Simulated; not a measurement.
Program: an electronic-structure code.

input.yaml

```yaml
crystal:
  lattice:
    - [0.131791, 6.123, 6.120171]
    - [0.131791, -6.123, 6.120171]
    - [7.0042, 0.0, 0.0]
  atoms:
    - { symbol: Si, position: [0.35454259, 0.07261649, 0.11155434] }
    - { symbol: Si, position: [0.31897864, 0.61544136, 0.84052447] }
    - { symbol: Si, position: [0.14595232, 0.4307196, 0.39793886] }
    - { symbol: Si, position: [0.3541963, 0.17727341, 0.52279548] }
    - { symbol: Si, position: [0.56795188, 0.38393133, 0.73367399] }
    - { symbol: Si, position: [0.13701495, 0.31958862, 0.98808712] }
    - { symbol: Ga, position: [0.96867513, 0.08357444, 0.74463909] }
    - { symbol: O, position: [0.73555171, 0.24668599, 0.25236774] }
    - { symbol: O, position: [0.50445004, 0.00032698, 0.01118101] }
    - { symbol: O, position: [0.01540809, 0.73780841, 0.1253381] }
    - { symbol: O, position: [0.48193542, 0.7757333, 0.36736452] }
    - { symbol: O, position: [0.58432561, 0.34745009, 0.95925119] }
    - { symbol: O, position: [0.40608368, 0.16951245, 0.29733828] }
    - { symbol: O, position: [0.93543746, 0.16999159, 0.51103101] }
    - { symbol: O, position: [0.09756267, 0.33062379, 0.216162] }
    - { symbol: O, position: [0.28163345, 0.01254469, 0.58325757], spin: 0.43 }
    - { symbol: O, position: [0.23542595, 0.93849798, 0.18148829] }
    - { symbol: O, position: [0.19543217, 0.48826033, 0.92078043] }
    - { symbol: O, position: [0.25865847, 0.57181726, 0.33239408] }
    - { symbol: O, position: [0.28221958, 0.19954699, 0.96522055] }
    - { symbol: O, position: [0.13468087, 0.95965974, 0.82427021], spin: 0.98 }
    - { symbol: O, position: [0.23290273, 0.32035814, 0.55035188] }
    - { symbol: O, position: [0.44854471, 0.52645015, 0.70559115] }
    - { symbol: Si, position: [0.67279489, 0.39681557, 0.14945258] }
    - { symbol: Si, position: [0.85182498, 0.5750409, 0.60255314] }
    - { symbol: Si, position: [0.83129088, 0.10608465, 0.34543445] }
    - { symbol: Si, position: [0.64494105, 0.91915158, 0.89811697] }
    - { symbol: Si, position: [0.86373559, 0.6772827, 0.01986632] }
    - { symbol: Si, position: [0.06074801, 0.89206371, 0.24614879] }
    - { symbol: Si, position: [0.62980825, 0.82433342, 0.49041558] }
    - { symbol: Si, position: [0.42472171, 0.62696491, 0.25257013] }
    - { symbol: O, position: [0.22719021, 0.73811889, 0.71421558], spin: 0.41 }
    - { symbol: O, position: [-0.00192768, 0.50790252, 0.49396356] }
    - { symbol: O, position: [0.51065585, 0.22789583, 0.63357867] }
    - { symbol: O, position: [0.99068482, 0.26710497, 0.8738692] }
    - { symbol: O, position: [0.03442062, 0.86082903, 0.47101694], spin: 0.37 }
    - { symbol: O, position: [0.8987084, 0.66331094, 0.79392577] }
    - { symbol: O, position: [0.41313046, 0.6729783, 0.02838414] }
    - { symbol: O, position: [0.57713339, 0.8286848, 0.71344722] }
    - { symbol: O, position: [0.81914891, 0.50858104, 0.10491172] }
    - { symbol: O, position: [0.73495399, 0.43269452, 0.64793594] }
    - { symbol: O, position: [0.6934478, 0.98740666, 0.41254099] }
    - { symbol: O, position: [0.77251053, 0.03694354, 0.82636938] }
    - { symbol: O, position: [0.76458951, 0.69530286, 0.46053767] }
    - { symbol: O, position: [0.54726223, 0.48550762, 0.28396001] }
    - { symbol: O, position: [0.71549177, 0.78989559, 0.04808545] }
    - { symbol: O, position: [0.93900372, 0.02768762, 0.17767865] }
magnetization:
  spin_polarized: true
total_charge: -2
basis:
  ecutwfc: 420.0
kpoints:
  mp_grid: { grid: [1, 1, 2] }
hamiltonian:
  xc: pbe
  dispersion: d3bj
  pseudopotentials: { kind: paw, paw: { folder: soft_1 } }
scf:
  occupations: { method: gaussian, width: 0.05 }
  lower_state_search: "off"
  max_iter: 65
neb:
  images: 5
  f_tol: 0.03
  initial_path: linear
  max_iterations: 8
  optimiser: fire
  spring: 10.0
  final_atoms:
    - { symbol: Si, position: [0.35811121, 0.07279692, 0.10376276] }
    - { symbol: Si, position: [0.32274875, 0.60952426, 0.84971813] }
    - { symbol: Si, position: [0.14648574, 0.42206117, 0.38899628] }
    - { symbol: Si, position: [0.36674679, 0.18213328, 0.51300754] }
    - { symbol: Si, position: [0.57327811, 0.38540065, 0.73847662] }
    - { symbol: Si, position: [0.13515646, 0.30946115, 0.9747296] }
    - { symbol: Ga, position: [1.13499929, -0.0791653, 0.66692516] }
    - { symbol: O, position: [0.75120294, 0.25410377, 0.26893122] }
    - { symbol: O, position: [0.50662705, -0.0052628, 0.0081396] }
    - { symbol: O, position: [0.02268451, 0.73259077, 0.11477869] }
    - { symbol: O, position: [0.48016041, 0.7691646, 0.37325115] }
    - { symbol: O, position: [0.5856815, 0.34069464, 0.96436205] }
    - { symbol: O, position: [0.41038845, 0.17454136, 0.28483121] }
    - { symbol: O, position: [0.9557971, 0.1389838, 0.5265665] }
    - { symbol: O, position: [0.10150858, 0.32058147, 0.20655014] }
    - { symbol: O, position: [0.31168757, 0.01976769, 0.59048898] }
    - { symbol: O, position: [0.23632531, 0.93970368, 0.16931034] }
    - { symbol: O, position: [0.19512539, 0.48081036, 0.91404404] }
    - { symbol: O, position: [0.26041348, 0.56443344, 0.33071268] }
    - { symbol: O, position: [0.28040468, 0.1894516, 0.94922409] }
    - { symbol: O, position: [0.01164019, 0.99869791, 0.86294517] }
    - { symbol: O, position: [0.23650979, 0.31608553, 0.54285838] }
    - { symbol: O, position: [0.44914782, 0.52427623, 0.70772067] }
    - { symbol: Si, position: [0.67839366, 0.39403224, 0.15143464] }
    - { symbol: Si, position: [0.85640977, 0.57663581, 0.59366967] }
    - { symbol: Si, position: [0.82866459, 0.10355368, 0.36651267] }
    - { symbol: Si, position: [0.65346257, 0.92687871, 0.89164856] }
    - { symbol: Si, position: [0.86980173, 0.67902405, 0.00718488] }
    - { symbol: Si, position: [0.06554524, 0.88345309, 0.24044156] }
    - { symbol: Si, position: [0.63019941, 0.82163831, 0.49037306] }
    - { symbol: Si, position: [0.42980599, 0.6169545, 0.25962566] }
    - { symbol: O, position: [0.24171099, 0.75368199, 0.76200556] }
    - { symbol: O, position: [-0.00519293, 0.49643464, 0.48136907] }
    - { symbol: O, position: [0.52213027, 0.23579263, 0.62177765] }
    - { symbol: O, position: [0.98452897, 0.26215091, 0.86007449] }
    - { symbol: O, position: [0.05768774, 0.82767439, 0.45791114] }
    - { symbol: O, position: [0.9115811, 0.66755386, 0.78116111] }
    - { symbol: O, position: [0.4258085, 0.65583538, 0.0346164] }
    - { symbol: O, position: [0.58864183, 0.82303253, 0.71566536] }
    - { symbol: O, position: [0.81682879, 0.51130537, 0.08914657] }
    - { symbol: O, position: [0.73949599, 0.4403494, 0.65912915] }
    - { symbol: O, position: [0.68293222, 0.98992797, 0.41394856] }
    - { symbol: O, position: [0.76670935, 0.06112503, 0.81526376] }
    - { symbol: O, position: [0.76680464, 0.69568021, 0.45194605] }
    - { symbol: O, position: [0.55542313, 0.4792676, 0.29396539] }
    - { symbol: O, position: [0.73011066, 0.80040647, 0.04009769] }
  order_check: true
```

Command:

```bash
$ dft run input.yaml --threads 4 --pin off --max-ram 10240MiB --backend cpu --events-out ev --progress --plain --runs-dir out
```

Question: What happens when this is run?

Answer: The input was rejected before any iteration.

```
Error: invalid value for `neb.final_atoms`: lists 46 atoms but crystal.atoms has 47 — the final endpoint must contain the same atoms in the same order
```

Time and hardware: the PBE-D3(BJ) path search behind this (47 atoms in its input) lasted 0.03 s of wall time on 4 threads of AMD EPYC 7R32 (Zen 2). The host was shared, so the time is rough. The program was a development build.
